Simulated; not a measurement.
**KCNO: single points about a listed cell**

How do energy, forces, pressure and gap of KCNO change under random distortions, further strains and shifts, distortions that keep the symmetry? Each case is one self-consistent run.

Computed with an electronic-structure code (DFT PBE, scalar-relativistic, plane waves, PAW, unless a step's input says otherwise).

### Step 1. The structure to begin with

It takes space group Fmmm (No. 69, orthorhombic). The conventional cell has a = 7.147 Å, b = 8.595 Å, c = 8.778 Å, α = 90.00°, β = 90.00°, γ = 90.00°. Around K (site symmetry 222) lie 4 N at 2.95 Å and 4 O at 2.99 Å. C (site symmetry mmm) is surrounded by 2 O at 1.18 Å. Around C (site symmetry mmm) lie 2 N at 1.25 Å. N (site symmetry mm2) is surrounded by 1 C at 1.25 Å. Around O (site symmetry m2m) lie 1 C at 1.18 Å.

Coordinates:

```cif
data_structure
_symmetry_space_group_name_H-M 'Fmmm'
_symmetry_Int_Tables_number 69
_cell_length_a 7.1471
_cell_length_b 8.5951
_cell_length_c 8.7784
_cell_angle_alpha 90.000
_cell_angle_beta 90.000
_cell_angle_gamma 90.000
_cell_volume 539.26
loop_
_atom_site_label
_atom_site_type_symbol
_atom_site_symmetry_multiplicity
_atom_site_Wyckoff_symbol
_atom_site_fract_x
_atom_site_fract_y
_atom_site_fract_z
_atom_site_occupancy
K1 K 8 f 0.75000 0.75000 0.25000 1
C1 C 4 a 0.00000 0.00000 0.00000 1
C2 C 4 b 0.50000 0.00000 0.00000 1
N1 N 8 i 0.00000 0.00000 0.35772 1
O1 O 8 h 0.50000 0.36319 0.00000 1
```

The structure comes from the Materials Project (structure only).

### Step 2. The listed cell as it stands

Input file input.yaml:

```yaml
crystal:
  lattice:
    - [0.0, 4.297554, 4.389186]
    - [3.573556, 0.0, 4.389186]
    - [3.573556, 4.297554, 0.0]
  atoms:
    - { symbol: K, position: [0.25, 0.25, 0.25] }
    - { symbol: K, position: [0.75, 0.75, 0.75] }
    - { symbol: C, position: [0.0, 0.0, 0.0] }
    - { symbol: C, position: [0.5, 0.5, 0.5] }
    - { symbol: "N", position: [0.357716, 0.357716, 0.642284] }
    - { symbol: "N", position: [0.642284, 0.642284, 0.357716] }
    - { symbol: O, position: [0.863193, 0.136807, 0.863193] }
    - { symbol: O, position: [0.136807, 0.863193, 0.136807] }
basis:
  ecutwfc: 420
kpoints:
  mp_grid: { grid: [6, 6, 6] }
hamiltonian:
  xc: pbe
scf:
  occupations: { method: gaussian, width: 0.02 }
output:
  forces: true
  stress: true
  eigenvalues: true
  populations: true
  write_density: true
  write_potential: true
  elf: true
  volumetric_format: npy
```

Launch:

```
$ dft run input.yaml --threads 1 --pin off --max-ram 2560MiB --backend cpu --events-out ev --progress --plain --runs-dir out
```

The log of the run, cut to the lines that bear on the results:

```text
Warning: RAYON_NUM_THREADS=1 ignored (pool sized by the plan → 1); use --threads N
[...]
Pseudopotentials: kind: paw
Pseudopotential: K, paw, valence charge 9, recommended cutoff 420 eV (normal), K.paw
Pseudopotential: C, paw, valence charge 4, recommended cutoff 420 eV (normal), C.paw
Pseudopotential: N, paw, valence charge 5, recommended cutoff 420 eV (normal), N.paw
Pseudopotential: O, paw, valence charge 6, recommended cutoff 420 eV (normal), O.paw
Functional definition: PBE
[...]
Crystal: 8 atoms, lattice volume = 134.814 Å³
Basis set: ecut = 420 eV, 2651 PW (Γ), exchange–correlation on 90×80×80 points (8 copies of the dense FFT grid, shifted against one another)
[...]
  atom   4  C      0.00000000     0.00000000     0.00000000
  atom   5  N      0.00000000     0.00000000     0.05627120
  atom   6  N      0.00000000     0.00000000    -0.05627120
  atom   7  O      0.00000000     0.62353207     0.00000000
  atom   8  O      0.00000000    -0.62353207     0.00000000
[...]
--- Stress (GPa, compression-positive) ---
        0.045651       0.000000       0.000000
        0.000000      -2.565435       0.000000
        0.000000       0.000000      -0.251599
  P = ⅓ Tr σ = -0.9238 GPa (-9.238 kbar)
--- Band table (eV; the first three rows and the last of 46) ---
[...]
--- Löwdin populations: 8 sites ---
  site symbol       q [e]
     0      K      8.1936
     1      K      8.1936
     2      C      3.2355
     3      C      3.8540
     4      N      5.7848
     5      N      5.7848
     6      O      6.2589
     7      O      6.2589
  spilling = 0.009081 (of n_electrons = 48.000000)
```

It took 19 s on 1 thread of Arm Neoverse V1, shared host; peak memory 0.45 GiB.

Per atom:

```
atom  Löwdin electrons
  K1              8.19
  K2              8.19
  C3              3.24
  C4              3.85
  N5              5.78
  N6              5.78
  O7              6.26
  O8              6.26
```

The Löwdin counts miss 0.44 of the 48 electrons, which the atomic orbitals do not span, so they are no charges.

The maps below are laid out on this run's own conventional cell (a, b, c = 7.147, 8.595, 8.778 Å).

Density in a lattice plane of the grid's cell (edges 8.60 and 8.78 Å, at 0.000 of the third edge), which holds C and N and O.

Ten even steps from ' ' (0.02 e/Å³) to '@' (7.16 e/Å³):
```
..::--++==..          ::--::          ..==++::::
                    ..--==--..                  
                    ..==++==..                  
                      ::--::                    
                                                
--::                                          ::
++==..                                      ..==
==--..                                      ..--
--::          ..==++--::..::::++==..          ::
::::          ::%%@@**--::--**@@%%::          ::
--::          ..==++::::..::--++==..          ::
==--..                                      ..--
++==..                                      ..==
--::                                          ::
                                                
                      ::--::                    
                    ..==++==..                  
                    ..--==--..                  
..::::++==..          ::--::          ..==++--::
::--**@@%%::          ::::::          ::%%@@**--
```
Columns run along the first of these edges and rows up along the second, over one cell in 24 and 20 even steps from the bottom left corner. Atoms in the plane (fractional): C at (0.00, 0.00), C at (0.50, 0.50), C at (0.00, 0.50), C at (0.50, 0.00), N at (0.00, 0.36), N at (0.50, 0.86), N at (0.00, 0.64), N at (0.50, 0.14), O at (0.36, 0.50), O at (0.86, 0.00), O at (0.14, 0.00), O at (0.64, 0.50).

ELF in the same plane.

Ten even steps from '0' (0.00) to '9' (0.87):
```
488899500479887410599888
456786102687578620168765
000110003896169830001100
210000002799999720000001
997300000379997300000379
999720000001210000002799
169830001100000110003896
578620168765456786102687
897400599888488899501478
036400797277077279700463
887410599888488899500479
578620168765456786102687
169830001100000110003896
999720000001210000002799
997300000379997300000379
210000002799999720000001
000110003896169830001100
456786102687578620168765
488899501478897400599888
077279700463036400797277
```
Columns run along the first of these edges and rows up along the second, over one cell in 24 and 20 even steps from the bottom left corner. Atoms in the plane (fractional): C at (0.00, 0.00), C at (0.50, 0.50), C at (0.00, 0.50), C at (0.50, 0.00), N at (0.00, 0.36), N at (0.50, 0.86), N at (0.00, 0.64), N at (0.50, 0.14), O at (0.36, 0.50), O at (0.86, 0.00), O at (0.14, 0.00), O at (0.64, 0.50).

Both are smooth fields of the valence electrons: close to the nuclei they are not physical.

The highest ELF values outside the cores: 0.89 beside N, off the lines to its neighbours, 0.7 Å from N; 0.88 beside O, off the lines to its neighbours, 0.6 Å from O; 0.86 on the C–N line, 0.6 Å from C.

### Step 3. A distortion that keeps the symmetry

What differs from the listed cell: strain xx, yy, zz, yz, xz, xy = +1.5, +2.1, -4.2, +0.0, +0.0, +0.0 %; atoms moved by 0.10 Å root mean square, at most 0.18 Å.

Input file input.yaml:

```yaml
crystal:
  lattice:
    - [0.0, 4.3880175117, 4.204532945]
    - [3.6264446288, 0.0, 4.204532945]
    - [3.6264446288, 4.3880175117, 0.0]
  atoms:
    - { symbol: K, position: [0.25, 0.25, 0.25] }
    - { symbol: K, position: [0.75, 0.75, 0.75] }
    - { symbol: C, position: [0.0, 0.0, 0.0] }
    - { symbol: C, position: [0.5, 0.5, 0.5] }
    - { symbol: "N", position: [0.3783221255, 0.3783221255, 0.6216778745] }
    - { symbol: "N", position: [0.6216778745, 0.6216778745, 0.3783221255] }
    - { symbol: O, position: [0.8532664613, 0.1467335387, 0.8532664613] }
    - { symbol: O, position: [0.1467335387, 0.8532664613, 0.1467335387] }
basis:
  ecutwfc: 420
kpoints:
  mp_grid: { grid: [6, 6, 6] }
hamiltonian:
  xc: pbe
scf:
  occupations: { method: gaussian, width: 0.02 }
output:
  forces: true
  stress: true
  eigenvalues: true
```

Launch:

```
$ dft run input.yaml --threads 1 --pin off --max-ram 2560MiB --backend cpu --events-out ev --progress --plain --runs-dir out
```

The log of the run, cut to the lines that bear on the results:

```text
Warning: RAYON_NUM_THREADS=1 ignored (pool sized by the plan → 1); use --threads N
[...]
[... 5 set-up lines as earlier in the session ...]
[...]
  atom   5  N      0.00000000     0.00000000   -35.75195612
  atom   6  N      0.00000000     0.00000000    35.75195612
  atom   7  O      0.00000000     7.34369905     0.00000000
  atom   8  O      0.00000000    -7.34369905     0.00000000
[...]
--- Stress (GPa, compression-positive) ---
       -0.581777       0.000000       0.000000
        0.000000     -25.437497       0.000000
        0.000000       0.000000      87.540184
  P = ⅓ Tr σ = 20.5070 GPa (205.070 kbar)
--- Band table (eV; the first three rows and the last of 46) ---
[...]
```

It took 16 s on 1 thread of Arm Neoverse V1, shared host; peak memory 0.45 GiB.

(Part 1 of 3 ends here.)
